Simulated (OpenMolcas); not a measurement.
# Cr²⁺ among point charges: CASSCF and CASPT2 levels and susceptibility, part 2 of 2

Aim: the splitting of the states of Cr²⁺ in the field of 4 point charges, its lowest levels with spin-orbit coupling and its magnetic susceptibility.

OpenMolcas 26.06; ANO-RCC-VTZP, DKH2, active space 4 electrons in 5 orbitals (3d), orbitals: per spin and parity. Surroundings: 4 point charges of -2 e arranged as a square (D4h), 2.31 Å from the ion. Earlier steps stand in the parts before.

## Step 6: State interaction with spin-orbit coupling

Input file a.inp:

```
&RASSI
NrOfJobIphs=3 5 45 50
1 2 3 4 5
1 2 3 4 5 6 7 8 9 10 11 12 13 14 15 16 17 18 19 20 21 22 23 24 25 26 27
28 29 30 31 32 33 34 35 36 37 38 39 40 41 42 43 44 45
1 2 3 4 5 6 7 8 9 10 11 12 13 14 15 16 17 18 19 20 21 22 23 24 25 26 27
28 29 30 31 32 33 34 35 36 37 38 39 40 41 42 43 44 45 46 47 48 49 50
IphNames
JOB001
JOB002
JOB003
EJob
SpinOrbit
DIPRint=1.0
SOCoupling=1000.0
Subsets=2
Property=9
'ANGMOM' 1 'ANGMOM' 2 'ANGMOM' 3 'MLTPL  1' 1 'MLTPL  1' 2 'MLTPL  1' 3
'AMFI' 1 'AMFI' 2 'AMFI' 3
SOProperty=3
'ANGMOM' 1 'ANGMOM' 2 'ANGMOM' 3
```

Launch:

```
$ OMP_NUM_THREADS=1 MOLCAS_MEM=1689 MOLCAS_PROJECT=a pymolcas a.inp > a.log
```

Log:

```text
SPIN-FREE ENERGIES:
  (Shifted by EMIN (a.u.) =      -1052.5856123727)

 SF State       Relative EMIN(au)   Rel lowest level(eV)    D:o, cm**(-1)      L_eff

     1             0.0000000000        0.0000000000              0.0000         2.0
     2             0.0117320223        0.3192445910           2574.8813         2.0
     3             0.0463872171        1.2622604812          10180.8174         2.0
     4             0.0463872171        1.2622604812          10180.8174         2.0
     5             0.0638707239        1.7380109380          14018.0036         1.9
     6             0.0906235022        2.4659911200          19889.5597         4.2
     7             0.0906235022        2.4659911200          19889.5597         4.2
     8             0.0934605847        2.5431920684          20512.2274         4.6
     9             0.0974554083        2.6518967575          21388.9898         4.6
    10             0.1032882426        2.8106162629          22669.1490         4.6
    11             0.1032882426        2.8106162629          22669.1490         4.6
    12             0.1046424149        2.8474651703          22966.3554         4.5
    13             0.1050545117        2.8586788945          23056.8002         4.6
    14             0.1052225595        2.8632517075          23093.6825         4.1
    15             0.1109698078        3.0196423008          24355.0577         2.5
    16             0.1109698078        3.0196423008          24355.0577         2.5
    17             0.1166886450        3.1752597906          25610.1974         2.6
    18             0.1172625492        3.1908765186          25736.1548         2.9
    19             0.1255425434        3.4161866391          27553.4034         2.9
    20             0.1259400701        3.4270038926          27640.6505         3.5
    21             0.1259400701        3.4270038926          27640.6505         3.5
    22             0.1321045895        3.5947490085          28993.6061         4.4
    23             0.1321045895        3.5947490085          28993.6061         4.4
    24             0.1332944929        3.6271279319          29254.7597         3.5
    51             0.1357214057        3.6931675931          29787.4055         5.5
    52             0.1369869019        3.7276034989          30065.1498         5.6
    53             0.1369869019        3.7276034989          30065.1498         5.6
    54             0.1383075372        3.7635398157          30354.9957         5.7
    25             0.1403613545        3.8194270310          30805.7565         3.1
    26             0.1407962574        3.8312613426          30901.2067         3.6
    27             0.1407962574        3.8312613426          30901.2067         3.6
    28             0.1454367552        3.9575357201          31919.6782         4.0
    29             0.1462429301        3.9794728571          32096.6132         4.1
    30             0.1480990721        4.0299810524          32503.9892         3.4
    31             0.1480990721        4.0299810524          32503.9892         3.4
    55             0.1481566589        4.0315480708          32516.6281         5.6
    56             0.1496048952        4.0709565863          32834.4792         3.9
    57             0.1504553291        4.0940980734          33021.1279         4.2
    58             0.1526532835        4.1539074584          33503.5231         5.6
    59             0.1526532835        4.1539074584          33503.5231         5.6
Eigenvalues of complex Hamiltonian:
   -----------------------------------
  (Shifted by EMIN (a.u.) =      -1052.5856123727)

 SO State       Relative EMIN(au)   Rel lowest level(eV)    D:o, cm**(-1)     J-value

     1            -0.0001630626        0.0000000000              0.0000         1.5
     2            -0.0001630229        0.0000010797              0.0087         1.5
     3            -0.0000714006        0.0024942502             20.1175         2.2
     4            -0.0000714006        0.0024942502             20.1175         2.2
     5            -0.0000405548        0.0033336055             26.8873         2.3
     6             0.0116854863        0.3224154388           2600.4559         2.3
     7             0.0117152146        0.3232243877           2606.9805         2.2
     8             0.0117152146        0.3232243877           2606.9805         2.2
     9             0.0118034897        0.3256264766           2626.3547         1.5
    10             0.0118035239        0.3256274055           2626.3621         1.5
    11             0.0457654775        1.2497792435          10080.1494         2.1
    12             0.0457654775        1.2497792435          10080.1494         2.1
    13             0.0459870453        1.2558084101          10128.7779         2.5
    14             0.0460844946        1.2584601407          10150.1656         2.7
    15             0.0463185535        1.2648292080          10201.5356         2.8
    16             0.0463185535        1.2648292080          10201.5356         2.8
    17             0.0466065572        1.2726661875          10264.7451         2.6
    18             0.0466089030        1.2727300192          10265.2599         2.6
    19             0.0469117055        1.2809696972          10331.7174         2.2
    20             0.0469117055        1.2809696972          10331.7174         2.2
    21             0.0638527281        1.7419584067          14049.8421         2.4
    22             0.0638527385        1.7419586899          14049.8444         2.4
    23             0.0638746275        1.7425543190          14054.6484         2.9
    24             0.0638746275        1.7425543190          14054.6484         2.9
    25             0.0638818727        1.7427514698          14056.2386         3.1
    26             0.0894105471        2.4374220911          19659.1350         3.3
    27             0.0894497352        2.4384884539          19667.7358         3.4
    28             0.0905588142        2.4686680284          19911.1504         3.5
    29             0.0905588142        2.4686680284          19911.1504         3.5
    30             0.0915886076        2.4966901364          20137.1640         3.5
    31             0.0916251445        2.4976843563          20145.1829         3.6
    32             0.0933254753        2.5439527141          20518.3624         4.3
    33             0.0933254753        2.5439527141          20518.3624         4.3
    34             0.0934359754        2.5469595736          20542.6143         4.4
    35             0.0973248888        2.6527823002          21396.1322         4.4
    36             0.0973435423        2.6532898871          21400.2262         4.3
    37             0.0973435423        2.6532898871          21400.2262         4.3
    38             0.1031192531        2.8104549842          22667.8482         4.4
    39             0.1031695303        2.8118230965          22678.8827         4.4
    40             0.1032106631        2.8129423756          22687.9103         4.4
    41             0.1032106631        2.8129423756          22687.9103         4.4
Weights of the five most important spin-orbit-free states for each spin-orbit state.

 SO State  Total energy (au)           Spin-free states, spin, and weights
 -------------------------------------------------------------------------------------------------------
    1        -0.000163       1 2.0  0.9897    2 2.0  0.0099   16 1.0  0.0001   15 1.0  0.0001    3 2.0  0.0000
    2        -0.000163       1 2.0  0.9897    2 2.0  0.0099   16 1.0  0.0001   15 1.0  0.0001    4 2.0  0.0000
    3        -0.000071       1 2.0  0.9970    2 2.0  0.0025    4 2.0  0.0002   19 1.0  0.0001   15 1.0  0.0001
    4        -0.000071       1 2.0  0.9970    2 2.0  0.0025    3 2.0  0.0002   19 1.0  0.0001   16 1.0  0.0001
    5        -0.000041       1 2.0  0.9995   19 1.0  0.0001    4 2.0  0.0001    3 2.0  0.0001   15 1.0  0.0000
    6         0.011685       2 2.0  0.9993    3 2.0  0.0002    4 2.0  0.0002   18 1.0  0.0002   16 1.0  0.0000
    7         0.011715       2 2.0  0.9968    1 2.0  0.0025    4 2.0  0.0002    3 2.0  0.0002   18 1.0  0.0001
    8         0.011715       2 2.0  0.9968    1 2.0  0.0025    3 2.0  0.0002    4 2.0  0.0002   18 1.0  0.0001
    9         0.011803       2 2.0  0.9896    1 2.0  0.0099   16 1.0  0.0001   15 1.0  0.0001    3 2.0  0.0001
   10         0.011804       2 2.0  0.9896    1 2.0  0.0099   15 1.0  0.0001   16 1.0  0.0001    4 2.0  0.0001
   11         0.045765       4 2.0  0.4990    3 2.0  0.4990    5 2.0  0.0015   17 1.0  0.0004   14 1.0  0.0001
   12         0.045765       3 2.0  0.4990    4 2.0  0.4990    5 2.0  0.0015   17 1.0  0.0004   14 1.0  0.0001
```

These steps: 21 s of run time, 1 thread of Arm Neoverse V2, shared host.

Spin-free states, with their symmetry labels:

| state | degeneracy | E (cm-1) | free-ion L (%) |
| --- | --- | --- | --- |
| 5B1 | 1 | 0 | D (100) |
| 5B2 | 1 | 2575 | D (100) |
| 5E | 2 | 10181 | D (100) |
| 5A1 | 1 | 14018 | D (100) |
| 3E | 2 | 19890 | H (46) |
| 3B1 | 1 | 20512 | H (68) |
| 3A2 | 1 | 21389 | H (80) |
| 3E | 2 | 22669 | H (76) |
| 3A1 | 1 | 22966 | H (56) |
| 3B2 | 1 | 23057 | H (69) |
| 3A2 | 1 | 23094 | H (48) |
| 3E | 2 | 24355 | F (37) |
| 3A2 | 1 | 25610 | P (54) |
| 3B1 | 1 | 25736 | F (63) |
| 3B2 | 1 | 27553 | F (77) |
| 3E | 2 | 27641 | F (45) |
| 3E | 2 | 28994 | H (72) |
| 3A1 | 1 | 29255 | G (67) |
| 1A1 | 1 | 29787 | I (78) |
| 1E | 2 | 30065 | I (84) |
| 1B1 | 1 | 30355 | I (88) |
| 3A2 | 1 | 30806 | F (58) |
| 3E | 2 | 30901 | G (36) |
| 3B2 | 1 | 31920 | G (62) |

With spin-orbit coupling:

```json
{"E (cm-1)": "0.0", "Degeneracy": "2", "Label": "", "2S+1": "5", "g": "0.00 0.00 7.22"}
{"E (cm-1)": "20.1", "Degeneracy": "2", "Label": "E", "2S+1": "5", "g": "0.00 0.00 3.60"}
{"E (cm-1)": "26.9", "Degeneracy": "1", "Label": "B1", "2S+1": "5", "g": ""}
{"E (cm-1)": "2600", "Degeneracy": "1", "Label": "B2", "2S+1": "5", "g": ""}
{"E (cm-1)": "2607", "Degeneracy": "2", "Label": "E", "2S+1": "5", "g": "0.00 0.00 4.41"}
{"E (cm-1)": "2626", "Degeneracy": "2", "Label": "", "2S+1": "5", "g": "0.00 0.00 8.80"}
{"E (cm-1)": "10080", "Degeneracy": "2", "Label": "E", "2S+1": "5", "g": "0.00 0.00 5.98"}
{"E (cm-1)": "10129", "Degeneracy": "1", "Label": "A1", "2S+1": "5", "g": ""}
{"E (cm-1)": "10150", "Degeneracy": "1", "Label": "A2", "2S+1": "5", "g": ""}
{"E (cm-1)": "10202", "Degeneracy": "2", "Label": "E", "2S+1": "5", "g": "0.00 0.00 2.02"}
{"E (cm-1)": "10265", "Degeneracy": "1", "Label": "B1", "2S+1": "5", "g": ""}
{"E (cm-1)": "10265", "Degeneracy": "1", "Label": "B2", "2S+1": "5", "g": ""}
{"E (cm-1)": "10332", "Degeneracy": "2", "Label": "E", "2S+1": "5", "g": "0.00 0.00 10.01"}
{"E (cm-1)": "14050", "Degeneracy": "2", "Label": "", "2S+1": "5", "g": "0.00 0.00 8.01"}
{"E (cm-1)": "14055", "Degeneracy": "2", "Label": "E", "2S+1": "5", "g": "0.00 0.00 4.00"}
{"E (cm-1)": "14056", "Degeneracy": "1", "Label": "A1", "2S+1": "5", "g": ""}
{"E (cm-1)": "19659", "Degeneracy": "1", "Label": "B2", "2S+1": "3", "g": ""}
{"E (cm-1)": "19668", "Degeneracy": "1", "Label": "B1", "2S+1": "3", "g": ""}
{"E (cm-1)": "19911", "Degeneracy": "2", "Label": "E", "2S+1": "3", "g": "0.00 0.00 4.57"}
{"E (cm-1)": "20137", "Degeneracy": "1", "Label": "A1", "2S+1": "3", "g": ""}
{"E (cm-1)": "20145", "Degeneracy": "1", "Label": "A2", "2S+1": "3", "g": ""}
{"E (cm-1)": "20518", "Degeneracy": "2", "Label": "E", "2S+1": "3", "g": "0.00 0.00 3.26"}
{"E (cm-1)": "20543", "Degeneracy": "1", "Label": "B2", "2S+1": "3", "g": ""}
{"E (cm-1)": "21396", "Degeneracy": "1", "Label": "A1", "2S+1": "3", "g": ""}
```

The table of states holds 24 of 76 computed; the rest, higher up, is left out. Principal g values are given for doublets only; a zero marks a field direction without first-order Zeeman splitting.

Powder χT (cm³ K/mol): 1.77 at 2 K, 1.97 at 5 K, 2.26 at 10 K, 2.55 at 20 K, 2.73 at 50 K, 2.79 at 100 K, 2.82 at 150 K, 2.84 at 200 K, 2.85 at 250 K, 2.87 at 300 K.

## Step 7: CASPT2: IPEA 0.25, imaginary shift 0.1 (closed shells correlated: 3s 3p)

Input file a.inp:

```
>>> COPY JOB001 $Project.JobIph
&CASPT2
Multistate=5 1 2 3 4 5
NoMult
Frozen=2 3
IPEA=0.25
Imaginary=0.1
MaxIter=60
WThr=0.0 0.3 0.05
PrWF=0.5
NoMix
>>> COPY JOB002 $Project.JobIph
&CASPT2
Multistate=45 1 2 3 4 5 6 7 8 9 10 11 12 13 14 15 16 17 18 19 20 21 22
23 24 25 26 27 28 29 30 31 32 33 34 35 36 37 38 39 40 41 42 43 44 45
NoMult
Frozen=2 3
IPEA=0.25
Imaginary=0.1
MaxIter=60
WThr=0.0 0.3 0.05
PrWF=0.5
NoMix
>>> COPY JOB003 $Project.JobIph
&CASPT2
Multistate=50 1 2 3 4 5 6 7 8 9 10 11 12 13 14 15 16 17 18 19 20 21 22
23 24 25 26 27 28 29 30 31 32 33 34 35 36 37 38 39 40 41 42 43 44 45 46
47 48 49 50
NoMult
Frozen=2 3
IPEA=0.25
Imaginary=0.1
MaxIter=60
WThr=0.0 0.3 0.05
PrWF=0.5
NoMix
```

Log, shortened:

```text
[...]
      Active orbitals                            5   0
[...]
      E2 (Variational):          -0.3887094822
      Total energy:           -1052.9743218550
[...]
::    CASPT2 Root  1     Total energy:  -1052.97432185
::    CASPT2 Root  2     Total energy:  -1052.96063882
[...]
::    CASPT2 Root 27     Total energy:  -1052.80374795
::    CASPT2 Root 28     Total energy:  -1052.79631500
::    CASPT2 Root 29     Total energy:  -1052.78241311
::    CASPT2 Root 30     Total energy:  -1052.78241309
```

Time for this run: 13 s (1 thread of Arm Neoverse V2, shared host).

SS-CASPT2: lowest energy less the reference's lowest, -0.3887 hartree; reference weights 0.907 to 0.948.

States without spin-orbit coupling:

```csv
state,degeneracy,E (cm-1),free-ion L (%)
5B1,1,0,D (100)
5B2,1,3003,D (100)
5E,2,10318,D (100)
3E,2,14845,H (46)
5A1,1,15489,D (100)
3A2,1,16176,H (80)
3B1,1,16856,H (68)
3A2,1,18035,H (48)
3E,2,18313,H (76)
3E,2,18854,F (37)
3A1,1,19206,H (56)
3B2,1,19937,H (69)
3A2,1,20826,P (54)
3B1,1,21437,F (63)
1A1,1,22749,I (78)
3B2,1,23038,F (77)
1E,2,23866,I (84)
3A1,1,24040,G (67)
3A2,1,24418,F (58)
1B1,1,24765,I (88)
3E,2,25200,F (45)
1A1,1,25857,G (91)
3E,2,26004,H (72)
1B2,1,26024,I (88)
```

With spin-orbit coupling:

```csv
E (cm-1),Degeneracy,Label,2S+1,g
0,2,,5,0.00 0.00 7.32
18,2,E,5,0.00 0.00 3.66
24,1,B1,5,
3030,1,B2,5,
3030,2,E,5,0.00 0.00 4.35
3050,2,,5,0.00 0.00 8.69
10210,2,E,5,0.00 0.00 5.99
10260,1,A1,5,
10280,1,A2,5,
10340,2,E,5,0.00 0.00 2.02
10400,1,B1,5,
10400,1,B2,5,
10460,2,E,5,0.00 0.00 10.01
14620,1,B2,3,
14620,1,B1,3,
14870,2,E,3,0.00 0.00 4.58
15090,1,A1,3,
15100,1,A2,3,
15500,1,A1,5,
15510,2,E,5,0.00 0.00 4.00
15510,2,,5,0.00 0.00 8.00
16190,1,A1,3,
16200,2,E,3,0.00 0.00 3.79
16860,2,E,3,0.00 0.00 3.36
```

Powder χT (cm³ K/mol): 1.83 at 2 K, 2.06 at 5 K, 2.35 at 10 K, 2.62 at 20 K, 2.77 at 50 K, 2.82 at 100 K, 2.84 at 150 K, 2.86 at 200 K, 2.87 at 250 K, 2.89 at 300 K.

## Step 8: The methods side by side

A. CASSCF
B. SS-CASPT2, IPEA 0.25, imaginary shift 0.1 (closed shells correlated: 3s 3p)

```csv
method,ground state,first state of that spin (cm-1),first gap with spin-orbit (cm-1),χT at 300 K
A,5B1,5B2 2575,20.1,2.87
B,5B1,5B2 3003,18.0,2.89
```

## Step 9: Summary of results

What follows sums up all 2 parts.

```
                                            quantity                                                                        value
                                              method  SS-CASPT2, IPEA 0.25, imaginary shift 0.1 (closed shells correlated: 3s 3p)
                              spin-free ground state                                              5B1, 1-fold in its orbital part
first state of the same spin within the active space                                                             5B2 at 3000 cm⁻¹
                                        lowest level                                                 2-fold, g = 0.00, 0.00, 7.32
                                          next level                                                                    18.0 cm⁻¹
                                         χT at 300 K                                                               2.89 cm³ K/mol
                           effective moment at 300 K                                                                      4.81 μB
```

Cost by method:

```csv
method,time of its own steps,time with the reference
A. CASSCF,21 s,21 s
"B. SS-CASPT2, IPEA 0.25, imaginary shift 0.1, +3s 3p",13 s,34 s
```

Times are of one thread on a shared host.

**Reading.** The spin-free ground state (5B1) comes to 100 % from free-ion D terms and keeps the highest spin of the shell. χT at 300 K is 2.89, against 3.01 cm³ K/mol for the spin alone; near agreement at one temperature doesn't show that the orbital moment is quenched. An active space of the d shell alone favours high spin; real ions in strong fields can be low spin. The field of point charges can differ much from that of real complexes. With metal d orbitals alone active, the gaps between spin states are rough; where two lie within a few thousand cm-1, their order is open. Point charges carry no covalency, so the field is a model and not that of real ligands.
